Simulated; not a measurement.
# SiAsH3 (triplet): PBE, r2SCAN, PBE0, B3LYP, wB97M-V, B2PLYP over vertical spin and charge gaps, cc-pVTZ, part 2 of 3

Gaussian basis; cc-pVTZ, all electrons in the functionals, frozen cores in the correlation of double hybrids and RPA.

**16. PBE0, charge 1, quartet**

in.yaml

```yaml
crystal:
  periodic: [false, false, false]
  atoms:
    - {symbol: Si, position_ang: [-1.650542, -0.011519, 0.004128]}
    - {symbol: As, position_ang: [0.706158, 0.004928, -0.001766]}
    - {symbol: H, position_ang: [-2.175948, 1.381149, 0.007507]}
    - {symbol: H, position_ang: [-2.158302, -0.715039, 1.213602]}
    - {symbol: H, position_ang: [-2.164376, -0.711463, -1.204855]}
basis:
  gaussian: {orbitals: cc-pVTZ}
total_charge: 1
magnetization: {spin_polarized: true, initial_magnetization: 3}
hamiltonian: {xc: {name: PBE0}}
output: {orbitals: {seedname: orbitals}}
```

The run is started by

```console
$ dft run in.yaml --threads 2 --pin off --events-out ev --progress --plain --max-ram 24576MiB --backend cuda --devices 0, --max-vram 18GiB
```

What it wrote, shortened:

```text
Functional definition: PBE0
  name "PBE0"
  cite "Adamo & Barone, J. Chem. Phys. 110, 6158 (1999) doi:10.1063/1.478522"
  cite "Perdew, Burke & Ernzerhof, Phys. Rev. Lett. 77, 3865 (1996) doi:10.1103/PhysRevLett.77.3865"
  parent pbe
[...]
888 factors; their error is unknown
[...]
mean field -68747.47961539 eV, -2526.4232771501 hartree, gradient 1.9e-5 eV, S^2 3.752825; 0 other end points of the search recorded, 0 dependent functions left out
reference -68747.47964466 eV, -2526.4232782258 hartree; 26, 23 occupied and 93, 96 virtual orbitals, 888 factors
Total energy: -68747.47964466 eV, -2526.4232782258 hartree
```

Run time: 5 s. Hardware: 1 × H100 (card shared with other runs) with 2 threads of AMD EPYC 7R13, shared host; peak host memory 0.78 GiB.

From the report: ⟨S²⟩ of the determinant 3.753 (pure quartet: 3.75).

From charge 0, triplet: +949.2 kJ/mol.

**17. B3LYP, charge 0, triplet**

Edit in.yaml of step 16 so:

```diff
@@ -10,5 +10,3 @@
   gaussian: {orbitals: cc-pVTZ}
-total_charge: 1
-magnetization: {spin_polarized: true, initial_magnetization: 3}
-hamiltonian: {xc: {name: PBE0}}
-output: {orbitals: {seedname: orbitals}}
+magnetization: {spin_polarized: true, initial_magnetization: 2}
+hamiltonian: {xc: {name: B3LYP}}
```

The command is unchanged.

What it wrote, shortened:

```text
Functional definition: B3LYP
  name "B3LYP"
  cite "Stephens, Devlin, Chabalowski & Frisch, J. Phys. Chem. 98, 11623 (1994) doi:10.1021/j100096a001"
  cite "Becke, Phys. Rev. A 38, 3098 (1988) doi:10.1103/PhysRevA.38.3098"
  cite "Lee, Yang & Parr, Phys. Rev. B 37, 785 (1988) doi:10.1103/PhysRevB.37.785"
  cite "Vosko, Wilk & Nusair, Can. J. Phys. 58, 1200 (1980) doi:10.1139/p80-159"
[...]
872 factors; their error is unknown
[...]
mean field -68769.89068620 eV, -2527.2468688118 hartree, gradient 1.5e-5 eV, S^2 2.004093; 0 other end points of the search recorded, 0 dependent functions left out
reference -68769.89091490 eV, -2527.2468772162 hartree; 26, 24 occupied and 93, 95 virtual orbitals, 872 factors
Total energy: -68769.89091490 eV, -2527.2468772162 hartree
```

It took 4.9 s on 1 × H100 (card shared with other runs) with 2 threads of AMD EPYC 7R13, shared host; peak host memory 0.78 GiB.

From the report: ⟨S²⟩ of the determinant 2.004 (pure triplet: 2.00).

**18. B3LYP, charge 0, singlet**

Edit in.yaml of step 17 so:

```diff
@@ -10,3 +10,3 @@
   gaussian: {orbitals: cc-pVTZ}
-magnetization: {spin_polarized: true, initial_magnetization: 2}
+magnetization: {spin_polarized: true, initial_magnetization: 0}
 hamiltonian: {xc: {name: B3LYP}}
```

The run is started by

```console
$ dft run in.yaml --threads 1 --pin off --events-out ev --progress --plain --max-ram 4096MiB --backend cpu
```

What it wrote, shortened:

```text
Functional definition: B3LYP
  name "B3LYP"
  cite "Stephens, Devlin, Chabalowski & Frisch, J. Phys. Chem. 98, 11623 (1994) doi:10.1021/j100096a001"
  cite "Becke, Phys. Rev. A 38, 3098 (1988) doi:10.1103/PhysRevA.38.3098"
  cite "Lee, Yang & Parr, Phys. Rev. B 37, 785 (1988) doi:10.1103/PhysRevB.37.785"
  cite "Vosko, Wilk & Nusair, Can. J. Phys. 58, 1200 (1980) doi:10.1139/p80-159"
[...]
872 factors; their error is unknown
[...]
mean field -68769.63231755 eV, -2527.2373739388 hartree, gradient 8.4e-6 eV, S^2 1.005909; 7 other end points of the search recorded, 0 dependent functions left out
reference -68769.63254519 eV, -2527.2373823047 hartree; 25, 25 occupied and 94, 94 virtual orbitals, 872 factors
Total energy: -68769.63254519 eV, -2527.2373823047 hartree
```

Run time: 36 s. Hardware: 1 thread of AMD EPYC 7R13, shared host; peak memory 0.46 GiB.

From the report: ⟨S²⟩ of the determinant 1.006 (pure singlet: 0.00). The determinant is far from a pure spin state, so its energy mixes those of several spin states (harmless only where they are near-degenerate, as at dissociation).

From charge 0, triplet: +24.9 kJ/mol.

**19. B3LYP, charge 0, quintet**

Edit in.yaml of step 18 so:

```diff
@@ -10,3 +10,3 @@
   gaussian: {orbitals: cc-pVTZ}
-magnetization: {spin_polarized: true, initial_magnetization: 0}
+magnetization: {spin_polarized: true, initial_magnetization: 4}
 hamiltonian: {xc: {name: B3LYP}}
```

The run is started by

```console
$ dft run in.yaml --threads 2 --pin off --events-out ev --progress --plain --max-ram 24576MiB --backend cuda --devices 0, --max-vram 18GiB
```

What it wrote, shortened:

```text
Functional definition: B3LYP
  name "B3LYP"
  cite "Stephens, Devlin, Chabalowski & Frisch, J. Phys. Chem. 98, 11623 (1994) doi:10.1021/j100096a001"
  cite "Becke, Phys. Rev. A 38, 3098 (1988) doi:10.1103/PhysRevA.38.3098"
  cite "Lee, Yang & Parr, Phys. Rev. B 37, 785 (1988) doi:10.1103/PhysRevB.37.785"
  cite "Vosko, Wilk & Nusair, Can. J. Phys. 58, 1200 (1980) doi:10.1139/p80-159"
[...]
872 factors; their error is unknown
[...]
mean field -68764.19196151 eV, -2527.0374445420 hartree, gradient 5.6e-5 eV, S^2 6.002174; 2 other end points of the search recorded, 0 dependent functions left out
reference -68764.19218867 eV, -2527.0374528902 hartree; 27, 23 occupied and 92, 96 virtual orbitals, 872 factors
Total energy: -68764.19218867 eV, -2527.0374528902 hartree
```

It took 3.5 s on 1 × H100 (card shared with other runs) with 2 threads of AMD EPYC 7R13, shared host; peak host memory 0.78 GiB.

From the report: ⟨S²⟩ of the determinant 6.002 (pure quintet: 6.00).

From charge 0, triplet: +549.8 kJ/mol.

**20. B3LYP, charge 1, doublet**

Edit in.yaml of step 19 so:

```diff
@@ -10,3 +10,4 @@
   gaussian: {orbitals: cc-pVTZ}
-magnetization: {spin_polarized: true, initial_magnetization: 4}
+total_charge: 1
+magnetization: {spin_polarized: true, initial_magnetization: 1}
 hamiltonian: {xc: {name: B3LYP}}
```

Same command.

What it wrote, shortened:

```text
Functional definition: B3LYP
  name "B3LYP"
  cite "Stephens, Devlin, Chabalowski & Frisch, J. Phys. Chem. 98, 11623 (1994) doi:10.1021/j100096a001"
  cite "Becke, Phys. Rev. A 38, 3098 (1988) doi:10.1103/PhysRevA.38.3098"
  cite "Lee, Yang & Parr, Phys. Rev. B 37, 785 (1988) doi:10.1103/PhysRevB.37.785"
  cite "Vosko, Wilk & Nusair, Can. J. Phys. 58, 1200 (1980) doi:10.1139/p80-159"
[...]
872 factors; their error is unknown
[...]
mean field -68760.69601188 eV, -2526.9089707630 hartree, gradient 7.3e-6 eV, S^2 0.754297; 6 other end points of the search recorded, 0 dependent functions left out
reference -68760.69624239 eV, -2526.9089792338 hartree; 25, 24 occupied and 94, 95 virtual orbitals, 872 factors
Total energy: -68760.69624239 eV, -2526.9089792338 hartree
```

Run time: 6.5 s. Hardware: 1 × H100 (card shared with other runs) with 2 threads of AMD EPYC 7R13, shared host; peak host memory 0.8 GiB.

From the report: ⟨S²⟩ of the determinant 0.754 (pure doublet: 0.75).

From charge 0, triplet: +887.2 kJ/mol.

**21. B3LYP, charge 1, quartet**

Edit in.yaml of step 20 so:

```diff
@@ -11,3 +11,3 @@
 total_charge: 1
-magnetization: {spin_polarized: true, initial_magnetization: 1}
+magnetization: {spin_polarized: true, initial_magnetization: 3}
 hamiltonian: {xc: {name: B3LYP}}
```

The command is unchanged.

What it wrote, shortened:

```text
Functional definition: B3LYP
  name "B3LYP"
  cite "Stephens, Devlin, Chabalowski & Frisch, J. Phys. Chem. 98, 11623 (1994) doi:10.1021/j100096a001"
  cite "Becke, Phys. Rev. A 38, 3098 (1988) doi:10.1103/PhysRevA.38.3098"
  cite "Lee, Yang & Parr, Phys. Rev. B 37, 785 (1988) doi:10.1103/PhysRevB.37.785"
  cite "Vosko, Wilk & Nusair, Can. J. Phys. 58, 1200 (1980) doi:10.1139/p80-159"
[...]
872 factors; their error is unknown
[...]
mean field -68759.96243625 eV, -2526.8820123559 hartree, gradient 5.3e-5 eV, S^2 3.752526; 0 other end points of the search recorded, 0 dependent functions left out
reference -68759.96266647 eV, -2526.8820208162 hartree; 26, 23 occupied and 93, 96 virtual orbitals, 872 factors
Total energy: -68759.96266647 eV, -2526.8820208162 hartree
```

Wall time 3.7 s (1 × H100 (card shared with other runs) with 2 threads of AMD EPYC 7R13, shared host); peak host memory 0.78 GiB.

From the report: ⟨S²⟩ of the determinant 3.753 (pure quartet: 3.75).

From charge 0, triplet: +957.9 kJ/mol.

**22. wB97M-V, charge 0, triplet**

Edit in.yaml of step 21 so:

```diff
@@ -10,4 +10,4 @@
   gaussian: {orbitals: cc-pVTZ}
-total_charge: 1
-magnetization: {spin_polarized: true, initial_magnetization: 3}
-hamiltonian: {xc: {name: B3LYP}}
+magnetization: {spin_polarized: true, initial_magnetization: 2}
+hamiltonian: {xc: {name: wB97M-V}}
+output: {forces: true, orbitals: {seedname: orbitals}}
```

The command is unchanged.

What it wrote:

```text
Functional definition: wB97M-V
  name "wB97M-V"
  cite "Mardirossian & Head-Gordon, J. Chem. Phys. 144, 214110 (2016) doi:10.1063/1.4952647"
  cite "Becke, J. Chem. Phys. 107, 8554 (1997) doi:10.1063/1.475007"
  cite "Vydrov & Van Voorhis, J. Chem. Phys. 133, 244103 (2010) doi:10.1063/1.3521275"
  # Of w^i u^j: cxij and so on, Table III.
  parameter omega = 0.3/bohr
  parameter cx = 0.15
  parameter cx01 = 1.007
  parameter cx10 = 0.259
  parameter css00 = 0.443
  parameter css04 = -1.437
  parameter css10 = -4.535
  parameter css20 = -3.390
  parameter css43 = 4.278
  parameter cos00 = 1.000
  parameter cos10 = 1.358
  parameter cos20 = 2.924
  parameter cos21 = -8.812
  parameter cos60 = -1.390
  parameter cos61 = 9.142
  parameter b = 6.0
  parameter c = 0.01
  gx(w, u) = 1 - cx + cx01*u + cx10*w
  gss(w, u) = css00 + css04*u^4 + css10*w + css20*w^2 + css43*w^4*u^3
  gos(w, u) = cos00 + cos10*w + (cos20 + cos21*u)*w^2 + (cos60 + cos61*u)*w^6
  exchange = spin_sum(e_x_unif_sr(omega)*gx(b97_w, b97_u_x)) + cx*exact_x_sr(omega) + exact_x_lr(omega)
  correlation = spin_sum(e_c_pw_mod_same_spin*gss(b97_w, b97_u_same))
      + integral(e_c_pw_mod_opposite_spin*gos(b97_w_opposite, b97_u_opposite)) + vv10(b, c)
856 factors; their error is unknown
178 factors; integrals over basis functions are off by at most 4.1e-5 eV
mean field evaluation 1: about -68763.2139 eV, gradient 6.4e0 eV
mean field evaluation 2: about -68763.5214 eV, gradient 3.1e0 eV
mean field evaluation 4: about -68763.5764 eV, gradient 2.2e-1 eV
mean field evaluation 8: about -68763.8429 eV, gradient 2.4e-2 eV
mean field evaluation 16: about -68763.8429 eV, gradient 3.8e-5 eV
mean field -68763.84289959 eV, -2527.0246167533 hartree, gradient 3.8e-5 eV, S^2 2.004539; 0 other end points of the search recorded, 0 dependent functions left out
the calculation of the forces begins
reference -68763.84293928 eV, -2527.0246182116 hartree; 26, 24 occupied and 93, 95 virtual orbitals, 856 factors
Total energy: -68763.84293928 eV, -2527.0246182116 hartree
Atom 0 at    -1.650542    -0.011519     0.004128 Å, force    -0.104149    -0.000694     0.000260 eV/Å
Atom 1 at     0.706158     0.004928    -0.001766 Å, force    -0.033189    -0.000245     0.000083 eV/Å
Atom 2 at    -2.175948     1.381149     0.007507 Å, force     0.046587    -0.117124    -0.000290 eV/Å
Atom 3 at    -2.158302    -0.715039     1.213602 Å, force     0.045120     0.059182    -0.101721 eV/Å
Atom 4 at    -2.164376    -0.711463    -1.204855 Å, force     0.045631     0.058881     0.101668 eV/Å
Dipole moment:    -0.050826    -0.000355     0.000127 e Å
```

Run time: 9 s. Hardware: 1 × H100 (card shared with other runs) with 2 threads of AMD EPYC 7R13, shared host; peak host memory 0.88 GiB.

From the report: ⟨S²⟩ of the determinant 2.005 (pure triplet: 2.00).

**23. wB97M-V, charge 0, singlet**

Edit in.yaml of step 22 so:

```diff
@@ -10,4 +10,4 @@
   gaussian: {orbitals: cc-pVTZ}
-magnetization: {spin_polarized: true, initial_magnetization: 2}
+magnetization: {spin_polarized: true, initial_magnetization: 0}
 hamiltonian: {xc: {name: wB97M-V}}
-output: {forces: true, orbitals: {seedname: orbitals}}
+output: {orbitals: {seedname: orbitals}}
```

The run is started by

```console
$ dft run in.yaml --threads 1 --pin off --events-out ev --progress --plain --max-ram 4096MiB --backend cpu
```

What it wrote, shortened:

```text
Functional definition: wB97M-V
  name "wB97M-V"
  cite "Mardirossian & Head-Gordon, J. Chem. Phys. 144, 214110 (2016) doi:10.1063/1.4952647"
  cite "Becke, J. Chem. Phys. 107, 8554 (1997) doi:10.1063/1.475007"
  cite "Vydrov & Van Voorhis, J. Chem. Phys. 133, 244103 (2010) doi:10.1063/1.3521275"
  # Of w^i u^j: cxij and so on, Table III.
[...]
  gx(w, u) = 1 - cx + cx01*u + cx10*w
[...]
      + integral(e_c_pw_mod_opposite_spin*gos(b97_w_opposite, b97_u_opposite)) + vv10(b, c)
856 factors; their error is unknown
178 factors; integrals over basis functions are off by at most 4.1e-5 eV
[...]
mean field -68763.51506380 eV, -2527.0125690102 hartree, gradient 9.2e-6 eV, S^2 1.005568; 4 other end points of the search recorded, 0 dependent functions left out
reference -68763.51510360 eV, -2527.0125704726 hartree; 25, 25 occupied and 94, 94 virtual orbitals, 856 factors
Total energy: -68763.51510360 eV, -2527.0125704726 hartree
```

Run time: 1.9 min. Hardware: 1 thread of AMD EPYC 7R13, shared host; peak memory 0.6 GiB.

From the report: ⟨S²⟩ of the determinant 1.006 (pure singlet: 0.00). The determinant is far from a pure spin state, so its energy mixes those of several spin states (harmless only where they are near-degenerate, as at dissociation).

From charge 0, triplet: +31.6 kJ/mol.

**24. wB97M-V, charge 0, quintet**

Edit in.yaml of step 23 so:

```diff
@@ -10,4 +10,4 @@
   gaussian: {orbitals: cc-pVTZ}
-magnetization: {spin_polarized: true, initial_magnetization: 0}
+magnetization: {spin_polarized: true, initial_magnetization: 4}
 hamiltonian: {xc: {name: wB97M-V}}
-output: {orbitals: {seedname: orbitals}}
+output: {forces: true, orbitals: {seedname: orbitals}}
```

The run is started by

```console
$ dft run in.yaml --threads 2 --pin off --events-out ev --progress --plain --max-ram 24576MiB --backend cuda --devices 0, --max-vram 18GiB
```

What it wrote:

```text
Functional definition: wB97M-V
  name "wB97M-V"
  cite "Mardirossian & Head-Gordon, J. Chem. Phys. 144, 214110 (2016) doi:10.1063/1.4952647"
  cite "Becke, J. Chem. Phys. 107, 8554 (1997) doi:10.1063/1.475007"
  cite "Vydrov & Van Voorhis, J. Chem. Phys. 133, 244103 (2010) doi:10.1063/1.3521275"
  # Of w^i u^j: cxij and so on, Table III.
  parameter omega = 0.3/bohr
  parameter cx = 0.15
  parameter cx01 = 1.007
  parameter cx10 = 0.259
  parameter css00 = 0.443
  parameter css04 = -1.437
  parameter css10 = -4.535
  parameter css20 = -3.390
  parameter css43 = 4.278
  parameter cos00 = 1.000
  parameter cos10 = 1.358
  parameter cos20 = 2.924
  parameter cos21 = -8.812
  parameter cos60 = -1.390
  parameter cos61 = 9.142
  parameter b = 6.0
  parameter c = 0.01
  gx(w, u) = 1 - cx + cx01*u + cx10*w
  gss(w, u) = css00 + css04*u^4 + css10*w + css20*w^2 + css43*w^4*u^3
  gos(w, u) = cos00 + cos10*w + (cos20 + cos21*u)*w^2 + (cos60 + cos61*u)*w^6
  exchange = spin_sum(e_x_unif_sr(omega)*gx(b97_w, b97_u_x)) + cx*exact_x_sr(omega) + exact_x_lr(omega)
  correlation = spin_sum(e_c_pw_mod_same_spin*gss(b97_w, b97_u_same))
      + integral(e_c_pw_mod_opposite_spin*gos(b97_w_opposite, b97_u_opposite)) + vv10(b, c)
856 factors; their error is unknown
178 factors; integrals over basis functions are off by at most 4.1e-5 eV
mean field evaluation 1: about -68757.2043 eV, gradient 8.3e0 eV
mean field evaluation 2: about -68757.7396 eV, gradient 4.6e0 eV
mean field evaluation 4: about -68757.8673 eV, gradient 4.6e-1 eV
mean field evaluation 8: about -68758.1427 eV, gradient 1.3e-1 eV
mean field evaluation 16: about -68758.1432 eV, gradient 4.7e-4 eV
mean field -68758.14320105 eV, -2526.8151566951 hartree, gradient 7.6e-5 eV, S^2 6.002038; 0 other end points of the search recorded, 0 dependent functions left out
the calculation of the forces begins
reference -68758.14323977 eV, -2526.8151581180 hartree; 27, 23 occupied and 92, 96 virtual orbitals, 856 factors
Total energy: -68758.14323977 eV, -2526.8151581180 hartree
Atom 0 at    -1.650542    -0.011519     0.004128 Å, force    -6.157372    -0.042888     0.015400 eV/Å
Atom 1 at     0.706158     0.004928    -0.001766 Å, force     5.843656     0.040654    -0.014616 eV/Å
Atom 2 at    -2.175948     1.381149     0.007507 Å, force     0.103880     0.078208    -0.000145 eV/Å
Atom 3 at    -2.158302    -0.715039     1.213602 Å, force     0.105087    -0.038086     0.066793 eV/Å
Atom 4 at    -2.164376    -0.711463    -1.204855 Å, force     0.104750    -0.037888    -0.067432 eV/Å
Dipole moment:     0.272150     0.001897    -0.000681 e Å
```

Wall time 4.8 s (1 × H100 (card shared with other runs) with 2 threads of AMD EPYC 7R13, shared host); peak host memory 0.87 GiB.

From the report: ⟨S²⟩ of the determinant 6.002 (pure quintet: 6.00).

From charge 0, triplet: +549.9 kJ/mol.

**25. wB97M-V, charge 1, doublet**

Edit in.yaml of step 24 so:

```diff
@@ -10,4 +10,5 @@
   gaussian: {orbitals: cc-pVTZ}
-magnetization: {spin_polarized: true, initial_magnetization: 4}
+total_charge: 1
+magnetization: {spin_polarized: true, initial_magnetization: 1}
 hamiltonian: {xc: {name: wB97M-V}}
-output: {forces: true, orbitals: {seedname: orbitals}}
+output: {orbitals: {seedname: orbitals}}
```

Same command.

What it wrote, shortened:

```text
Functional definition: wB97M-V
  name "wB97M-V"
  cite "Mardirossian & Head-Gordon, J. Chem. Phys. 144, 214110 (2016) doi:10.1063/1.4952647"
  cite "Becke, J. Chem. Phys. 107, 8554 (1997) doi:10.1063/1.475007"
  cite "Vydrov & Van Voorhis, J. Chem. Phys. 133, 244103 (2010) doi:10.1063/1.3521275"
  # Of w^i u^j: cxij and so on, Table III.
[...]
  gx(w, u) = 1 - cx + cx01*u + cx10*w
[...]
      + integral(e_c_pw_mod_opposite_spin*gos(b97_w_opposite, b97_u_opposite)) + vv10(b, c)
856 factors; their error is unknown
178 factors; integrals over basis functions are off by at most 4.1e-5 eV
[...]
mean field -68754.65873593 eV, -2526.6871049639 hartree, gradient 2.0e-6 eV, S^2 0.753452; 9 other end points of the search recorded, 0 dependent functions left out
reference -68754.65877780 eV, -2526.6871065026 hartree; 25, 24 occupied and 94, 95 virtual orbitals, 856 factors
Total energy: -68754.65877780 eV, -2526.6871065026 hartree
```

Run time: 19 s. Hardware: 1 × H100 (card shared with other runs) with 2 threads of AMD EPYC 7R13, shared host; peak host memory 0.89 GiB.

From the report: ⟨S²⟩ of the determinant 0.753 (pure doublet: 0.75).

From charge 0, triplet: +886.1 kJ/mol.

**26. wB97M-V, charge 1, quartet**

Edit in.yaml of step 25 so:

```diff
@@ -11,3 +11,3 @@
 total_charge: 1
-magnetization: {spin_polarized: true, initial_magnetization: 1}
+magnetization: {spin_polarized: true, initial_magnetization: 3}
 hamiltonian: {xc: {name: wB97M-V}}
```

Launched as before.

What it wrote, shortened:

```text
Functional definition: wB97M-V
  name "wB97M-V"
  cite "Mardirossian & Head-Gordon, J. Chem. Phys. 144, 214110 (2016) doi:10.1063/1.4952647"
  cite "Becke, J. Chem. Phys. 107, 8554 (1997) doi:10.1063/1.475007"
  cite "Vydrov & Van Voorhis, J. Chem. Phys. 133, 244103 (2010) doi:10.1063/1.3521275"
  # Of w^i u^j: cxij and so on, Table III.
[...]
  gx(w, u) = 1 - cx + cx01*u + cx10*w
[...]
      + integral(e_c_pw_mod_opposite_spin*gos(b97_w_opposite, b97_u_opposite)) + vv10(b, c)
856 factors; their error is unknown
178 factors; integrals over basis functions are off by at most 4.1e-5 eV
[...]
mean field -68754.01733065 eV, -2526.6635337545 hartree, gradient 7.9e-5 eV, S^2 3.752355; 0 other end points of the search recorded, 0 dependent functions left out
reference -68754.01737146 eV, -2526.6635352544 hartree; 26, 23 occupied and 93, 96 virtual orbitals, 856 factors
Total energy: -68754.01737146 eV, -2526.6635352544 hartree
```

It took 2.8 s on 1 × H100 (card shared with other runs) with 2 threads of AMD EPYC 7R13, shared host; peak host memory 0.86 GiB.

From the report: ⟨S²⟩ of the determinant 3.752 (pure quartet: 3.75).

From charge 0, triplet: +948.0 kJ/mol.

**27. B2PLYP, charge 0, triplet**

Edit in.yaml of step 26 so:

```diff
@@ -10,5 +10,4 @@
   gaussian: {orbitals: cc-pVTZ}
-total_charge: 1
-magnetization: {spin_polarized: true, initial_magnetization: 3}
-hamiltonian: {xc: {name: wB97M-V}}
-output: {orbitals: {seedname: orbitals}}
+magnetization: {spin_polarized: true, initial_magnetization: 2}
+hamiltonian: {xc: {name: B2PLYP}}
+correlation: {electrons: outside_noble_gas}
```

Same command.

What it wrote, shortened:

```text
Functional definition: B2PLYP
  name "B2PLYP"
  cite "Grimme, J. Chem. Phys. 124, 034108 (2006) doi:10.1063/1.2148954"
  cite "Becke, Phys. Rev. A 38, 3098 (1988) doi:10.1103/PhysRevA.38.3098"
  cite "Lee, Yang & Parr, Phys. Rev. B 37, 785 (1988) doi:10.1103/PhysRevB.37.785"
[...]
717 factors; integrals over basis functions are off by at most 6.7e-4 eV
[...]
mean field -68751.48533283 eV, -2526.5704845509 hartree, gradient 3.6e-6 eV, S^2 2.007597; 0 other end points of the search recorded, 0 dependent functions left out
19 core orbitals not correlated: weight in the atoms' cores, before any rotation towards them, 1.000 or more for the frozen orbitals, at most 0.000 for the correlated occupied ones
reference -68751.48547826 eV, -2526.5704898955 hartree; 7, 5 occupied and 93, 95 virtual orbitals, 717 factors
second order -7.35536733 eV of doubles, -0.00000000 eV of singles
Total energy: -68753.47142744 eV, -2526.6434721817 hartree
```

Run time: 5.5 s. Hardware: 1 × H100 (card shared with other runs) with 2 threads of AMD EPYC 7R13, shared host; peak host memory 0.78 GiB.

From the report: ⟨S²⟩ of the determinant 2.008 (pure triplet: 2.00).

[end of part 2 of 3]
